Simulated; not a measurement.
# ZrC: energies, forces and stress near the listed structure, part 2 of 2

How do energy, forces, pressure and gap of ZrC change under moves of single atoms, distortions that keep the symmetry? Each case is one self-consistent run.

DFT PBE, scalar-relativistic, plane waves, PAW. The steps go on from the part before.

## (5) Changing settings: pseudopotentials.kind nc, ecutwfc left out

Contents of input.yaml:

```yaml
crystal:
  lattice:
    - [0.0, 2.3611854807, 2.3611854807]
    - [2.3611854807, 0.0, 2.3611854807]
    - [2.3611854807, 2.3611854807, 0.0]
  atoms:
    - { symbol: Zr, position: [0.5, 0.5, 0.5] }
    - { symbol: C, position: [0.0, 0.0, 0.0] }
kpoints:
  mp_grid: { grid: [16, 16, 16] }
hamiltonian:
  xc: pbe
  pseudopotentials: { kind: nc }
scf:
  occupations: { method: gaussian, width: 0.1 }
output:
  forces: true
  eigenvalues: true
  stress: true
```

Command:

```console
$ dft run input.yaml --threads 1 --pin off --max-ram 1331MiB --backend cpu --events-out ev --progress --plain --runs-dir out
```

Output:

```text
Warning: RAYON_NUM_THREADS=1 ignored (pool sized by the plan → 1); use --threads N
Engine: dft, aarch64-unknown-linux-gnu
Pseudopotentials: kind: nc
Pseudopotential: Zr, nc, valence charge 12, recommended cutoff 897.975746 eV (normal), Zr.nc.paw
Pseudopotential: C, nc, valence charge 4, recommended cutoff 1115.666836 eV (normal), C.nc.paw
Functional definition: PBE
  parameter kappa = 0.804
  parameter beta = 0.06672455060314922
  exchange = pbe_x(kappa = kappa, mu = beta*pi^2/3)
  correlation = pbe_c(beta = beta)
Crystal: 2 atoms, lattice volume = 26.328 Å³
Basis set: ecut = 1115.666836 eV, 2229 PW (Γ), exchange–correlation on 80×80×80 points (8 copies of the dense FFT grid, shifted against one another)
Bands: 12, of which v1, the nominal top of the filled ones, is band 8 counted from 1 (7 counted from 0)
Symmetry: 48 space group operations
Space group: Fm-3m (ITA 225), of the structure as read, at distance tolerance 3.0e-5 Å
k-points: 145 of 4096
Non-local potential: Zr, projectors of the file, l = 0: 2, l = 1: 2, l = 2: 2
Non-local potential: C, projectors of the file, l = 0: 2, l = 1: 2
Initial density: superposition of atomic densities (chi_scale 0.1, normalization cell, long waves kept (reshape's long-wave potential 0.00 eV rms))
Initial wavefunctions: pseudopotential atomic-orbital guess
Functional: x = pbe(κ = 0.804, μ = 0.2195149727645171), c = pbe(β = 0.06672455060314922)
SCF iter   1: F=—  HF=-1543.538244 eV  |F-HF|=—  |Δ(HF+E_count)|=         —  Δρ=8.67e-2  dr2=3.04e0  ethr=3.10e-3  ⟨swp⟩=6.3  Hψ=12404  notcnv=0
preconditioner: auto → none  [metal: Δε(μ)=0.028 eV  Ē_g=18.091 eV  σ=0.100 eV  W_gap=0.16  n_scr=8 (ndim 8)  ℏωp=27.1 eV  f_vac=0.000  D(μ)=0.21/eV (n_scr^D=0)  sad-step TF]
SCF iter   2: F=—  HF=-1542.902670 eV  |F-HF|=—  |Δ(HF+E_count)|=   6.36e-1  Δρ=2.44e-2  dr2=1.24e-1  ethr=3.10e-3  ⟨swp⟩=3.0  Hψ=4568  notcnv=0
SCF iter   3: F=—  HF=-1542.896409 eV  |F-HF|=—  |Δ(HF+E_count)|=   6.26e-3  Δρ=1.01e-2  dr2=1.64e-2  ethr=7.75e-4  ⟨swp⟩=2.0  Hψ=2339  notcnv=0
SCF iter   4: F=—  HF=-1542.899085 eV  |F-HF|=—  |Δ(HF+E_count)|=   2.68e-3  Δρ=1.19e-3  dr2=4.13e-4  ethr=1.02e-4  ⟨swp⟩=2.5  Hψ=2296  notcnv=0
SCF iter   5: F=—  HF=-1542.899070 eV  |F-HF|=—  |Δ(HF+E_count)|=   1.51e-5  Δρ=1.66e-4  dr2=5.92e-6  ethr=2.58e-6  ⟨swp⟩=2.5  Hψ=2755  notcnv=0
SCF iter   6: F=—  HF=-1542.899070 eV  |F-HF|=—  |Δ(HF+E_count)|=   2.02e-7  Δρ=5.25e-5  dr2=5.22e-7  ethr=3.70e-8  ⟨swp⟩=3.0  Hψ=3512  notcnv=0
SCF iter   7: F=-1542.899070 eV  HF=-1542.899070 eV  |F-HF|=3.00e-8  |Δ(HF+E_count)|=   4.11e-8  Δρ=9.54e-6  dr2=3.52e-8  ethr=6.25e-10  ⟨swp⟩=9.5  Hψ=11310  notcnv=0
SCF 1 converged in 7 iterations: F = -1542.899070 eV  dr2 = 3.52e-8
SCF converged after 7 iterations
Free energy (F): -1542.899070 eV
Harris-Foulkes:  -1542.899070 eV  (|F-HF|=3.00e-8)
Internal energy: -1542.897091 eV  (E = F + TS)
E sigma→0 (E₀):  -1542.898080 eV
Entropy (-TS):   -0.001979 eV (-0.990 meV/atom)
Fermi energy:    14.730346 eV
--- Per-component energies (eV) ---
  E_band       = -50.892483
  E_kinetic    = 499.629950
  E_local      = -847.873932  (includes V_loc(G=0)·N_el)
  E_nonlocal   = 241.490794
  E_hartree    = 172.774329
  E_xc         = -330.993234
  E_vxc        = -289.689888  (∫ρ·V_xc dr)
  E_ewald      = -1277.924998
  E_smearing   = -0.001979  (= −TS)
  E_closure    = 0.000000  (closes the sum)
  Σ components = -1542.899070   (vs F -1542.899070, Δ=0.00e0)
--- Forces (eV/Å), atoms counted from 1 ---
  atom   1  Zr     0.00000000     0.00000000     0.00000000
  atom   2  C     -0.00000000     0.00000000    -0.00000000
  max |Σ_I F_I| component: 2.96e-30 eV/Å
--- Stress (GPa, compression-positive) ---
       -1.813937      -0.000000       0.000000
        0.000000      -1.813937      -0.000000
       -0.000000      -0.000000      -1.813937
  P = ⅓ Tr σ = -1.8139 GPa (-18.139 kbar)
--- Band table (eV; the first three rows and the last of 145) ---
  k-point 0: bands = ["-33.4035", "-11.1285", "-11.1285", "-11.1285", "3.4812", "15.6720", "15.6720", "15.6720", "15.8289", "15.8289", "15.8289", "17.5123"]
  k-point 1: bands = ["-33.3999", "-11.1618", "-11.1314", "-11.1314", "3.5683", "14.9373", "15.1352", "15.1352", "16.0394", "16.0394", "16.3591", "18.0196"]
  k-point 2: bands = ["-33.3897", "-11.2554", "-11.1397", "-11.1397", "3.8212", "13.9939", "14.3654", "14.3654", "16.3223", "16.3223", "16.7771", "19.0396"]
  k-point 144: bands = ["-33.2766", "-11.6154", "-11.6154", "-11.4201", "5.3224", "12.1356", "12.4066", "12.4066", "17.9857", "17.9857", "20.3127", "21.6618"]
```

It took 11 s on 1 thread of an Arm CPU, shared host; peak memory 0.38 GiB.

| run | ending | energy change | pressure (GPa) | gap (eV) | force (eV/Å) | cycles | time |
| --- | --- | --- | --- | --- | --- | --- | --- |
| step 4 | converged | - | -1.9 | 0.00 | 0.00 | 6 | 3.6 s |
| variant | converged | not comparable | -1.8 | 0.00 | 0.00 | 7 | 11 s |

After a change of potentials the difference of the totals has no physical meaning; pressure, gap, moments and forces, where computed, barely move. Cost: 7 SCF cycles against 6, 11 s against 3.6 s.

## (6) A single atom displaced

Against the listed cell: atom 2 (C) moved by 0.37 Å.

Contents of input.yaml:

```yaml
crystal:
  lattice:
    - [0.0, 2.35021, 2.35021]
    - [2.35021, 0.0, 2.35021]
    - [2.35021, 2.35021, 0.0]
  atoms:
    - { symbol: Zr, position: [0.5, 0.5, 0.5] }
    - { symbol: C, position: [-0.1321754226, 0.0533824637, 0.0712915016] }
basis:
  ecutwfc: 420
kpoints:
  mp_grid: { grid: [14, 14, 14] }
hamiltonian:
  xc: pbe
scf:
  occupations: { method: gaussian, width: 0.1 }
output:
  forces: true
  stress: true
  eigenvalues: true
```

Command:

```console
$ dft run input.yaml --threads 1 --pin off --max-ram 1331MiB --backend cpu --events-out ev --progress --plain --runs-dir out
```

Output:

```text
Warning: RAYON_NUM_THREADS=1 ignored (pool sized by the plan → 1); use --threads N
Engine: dft, aarch64-unknown-linux-gnu
Pseudopotentials: kind: paw
Pseudopotential: Zr, paw, valence charge 12, recommended cutoff 420 eV (normal), Zr.paw
Pseudopotential: C, paw, valence charge 4, recommended cutoff 420 eV (normal), C.paw
Functional definition: PBE
  parameter kappa = 0.804
  parameter beta = 0.06672455060314922
  exchange = pbe_x(kappa = kappa, mu = beta*pi^2/3)
  correlation = pbe_c(beta = beta)
Crystal: 2 atoms, lattice volume = 25.963 Å³
Basis set: ecut = 420 eV, 531 PW (Γ), exchange–correlation on 48×48×48 points (8 copies of the dense FFT grid, shifted against one another)
Bands: 12, of which v1, the nominal top of the filled ones, is band 8 counted from 1 (7 counted from 0)
Symmetry: 1 space group operations
Space group: P1 (ITA 1), of the structure as read, at distance tolerance 3.0e-5 Å
k-points: 1376 of 2744 (time reversal used)
Non-local potential: Zr, projectors of the file, l = 0: 3, l = 1: 2, l = 2: 2, l = 3: 2
Non-local potential: C, projectors of the file, l = 0: 2, l = 1: 2, l = 2: 1
PAW form: soft (Blöchl's): semilocal exchange-correlation on the pseudo side does not see the compensation charge
PAW one-centre angular grid: Zr, 590 points (default); XC on 64 Gauss nodes
PAW one-centre angular grid: C, 110 points (default); XC on 64 Gauss nodes
Initial density: superposition of atomic densities (neutral atoms: chi_scale 0, normalization atom), corrected by the library's trained network
Initial wavefunctions: pseudopotential atomic-orbital guess
Functional: x = pbe(κ = 0.804, μ = 0.2195149727645171), c = pbe(β = 0.06672455060314922)
SCF iter   1: F=—  HF=-4436.024823 eV  |F-HF|=—  |Δ(HF+E_count)|=         —  Δρ=3.44e-3  dr2=3.16e-3  ethr=1.77e-3  ⟨swp⟩=5.0  Hψ=83233  notcnv=0
preconditioner: auto → none  [insulator: Δε(μ)=0.534 eV  Ē_g=18.065 eV  σ=0.100 eV  W_gap=1.00  n_scr=8 (ndim 8)  ℏωp=27.3 eV  f_vac=0.000  D(μ)=0.00/eV (n_scr^D=0)  ε∞_Penn≈3.3]
SCF iter   2: F=—  HF=-4436.023993 eV  |F-HF|=—  |Δ(HF+E_count)|=   8.30e-4  Δρ=1.41e-3  dr2=3.77e-4  ethr=1.98e-5  ⟨swp⟩=2.4  Hψ=33048  notcnv=0
SCF iter   3: F=—  HF=-4436.024010 eV  |F-HF|=—  |Δ(HF+E_count)|=   1.70e-5  Δρ=2.84e-4  dr2=1.15e-5  ethr=2.36e-6  ⟨swp⟩=2.2  Hψ=21502  notcnv=0
SCF iter   4: F=—  HF=-4436.024014 eV  |F-HF|=—  |Δ(HF+E_count)|=   4.05e-6  Δρ=7.42e-5  dr2=5.40e-7  ethr=7.18e-8  ⟨swp⟩=2.3  Hψ=25565  notcnv=0
iter 5 did not close the SCF: its close was put off for the readings that it lacked (scf_convergence_deferred on its scf_iter line)
SCF iter   5: F=-4436.024015 eV  HF=-4436.024015 eV  |F-HF|=1.35e-8  |Δ(HF+E_count)|=   5.27e-7  Δρ=1.28e-5  dr2=1.52e-8  ethr=3.37e-9  ⟨swp⟩=2.7  Hψ=26890  notcnv=0
SCF iter   6: F=-4436.024015 eV  HF=-4436.024015 eV  |F-HF|=2.15e-10  |Δ(HF+E_count)|=   1.58e-8  Δρ=2.09e-6  dr2=4.43e-10  ethr=9.51e-11  ⟨swp⟩=1.8  Hψ=52990  notcnv=0
SCF 1 converged in 6 iterations: F = -4436.024015 eV  dr2 = 4.43e-10
SCF converged after 6 iterations
Free energy (F): -4436.024015 eV
Harris-Foulkes:  -4436.024015 eV  (|F-HF|=2.15e-10)
Internal energy: -4436.024014 eV  (E = F + TS)
E sigma→0 (E₀):  -4436.024014 eV
Entropy (-TS):   -0.000000 eV (-0.000 meV/atom)
Fermi energy:    15.016766 eV
--- Per-component energies (eV) ---
  E_band       = -48.796865
  E_kinetic    = 425.538640
  E_local      = -611.947685  (includes V_loc(G=0)·N_el)
  E_nonlocal   = 105.141748
  E_hartree    = 185.974858
  E_xc         = -212.123926
  E_vxc        = -253.677743  (∫ρ·V_xc dr)
  E_paw        = -3052.324232  (= ΣΔE_a)
  E_vpaw       = -85.801532  (= ΣTr[D̂ρ^β])
  E_aug_tail   = 0.000030  (compensation charges beyond the density's cutoff)
  E_ewald      = -1276.283448
  E_smearing   = -0.000000  (= −TS)
  E_closure    = 0.000000  (closes the sum)
  Σ components = -4436.024015   (vs F -4436.024015, Δ=0.00e0)
--- Forces (eV/Å), atoms counted from 1 ---
  atom   1  Zr     2.46833279    -0.68833371    -1.05547384
  atom   2  C     -2.46832658     0.68833676     1.05547654
  max |Σ_I F_I| component: 6.21e-6 eV/Å
--- Stress (GPa, compression-positive) ---
       22.564969       2.880725       3.714238
        2.880725       4.816096      -1.807282
        3.714238      -1.807282       8.497223
  P = ⅓ Tr σ = 11.9594 GPa (119.594 kbar)
--- Band table (eV; the first three rows and the last of 1376) ---
  k-point 0: bands = ["-33.1885", "-10.9617", "-10.9324", "-10.9230", "3.6794", "13.7986", "13.9551", "14.2075", "16.0991", "16.8858", "18.5280", "19.1555"]
  k-point 1: bands = ["-33.1834", "-10.9927", "-10.9459", "-10.9345", "3.7951", "13.3539", "14.0380", "14.2318", "16.1085", "16.8081", "18.0101", "19.7625"]
  k-point 2: bands = ["-33.1691", "-11.1164", "-10.9639", "-10.9474", "4.1250", "12.6792", "13.6891", "14.2409", "16.2334", "16.6358", "17.7312", "20.7485"]
  k-point 1375: bands = ["-33.0829", "-11.8439", "-11.0365", "-11.0196", "6.6393", "9.6798", "12.1703", "12.5985", "18.6803", "19.1714", "20.1811", "20.3874"]
```

Wall time 42 s (1 thread of an Arm CPU, shared host); peak memory 0.78 GiB.

## (7) All points side by side

The summary covers parts 1 to 2.

```
step                             case  energy (meV/atom)  pressure (GPa)  largest force (eV/Å)  gap on the mesh (eV)
             listed cell, run earlier                  0             1.2                  0.00                  0.00
   2                   one atom moved             +92.1*             5.3                  1.84                  0.00
   4  a change within the space group               +0.5            -1.9                  0.00                  0.00
   6          a single atom displaced            +235.3*            12.0                  2.77                  0.51
```

Energies are counted from the listed cell, with the smearing taken to zero; a star marks another k mesh, which can shift energies by itself, so starred rows don't rank against the others. A gap of 0.00 means none on the mesh at this level.

**Reading.** At the listed geometry the pressure is 1.2 GPa and the largest force 0.00 eV/Å: not this functional's equilibrium. The lowest comparable point ties with the listed cell within 3 meV/atom. The costliest is step 6, at 235 meV/atom. Among the distorted cells of the listed formula and level the largest force, 2.77 eV/Å, comes in step 6, shared by 2 atoms. Among the distorted cells of the listed formula and level the gap runs from none (metal) to 0.51 eV.

The gaps are Kohn-Sham values of a semilocal functional, not quasiparticle or optical gaps. Such gaps usually fall short of the measured ones.
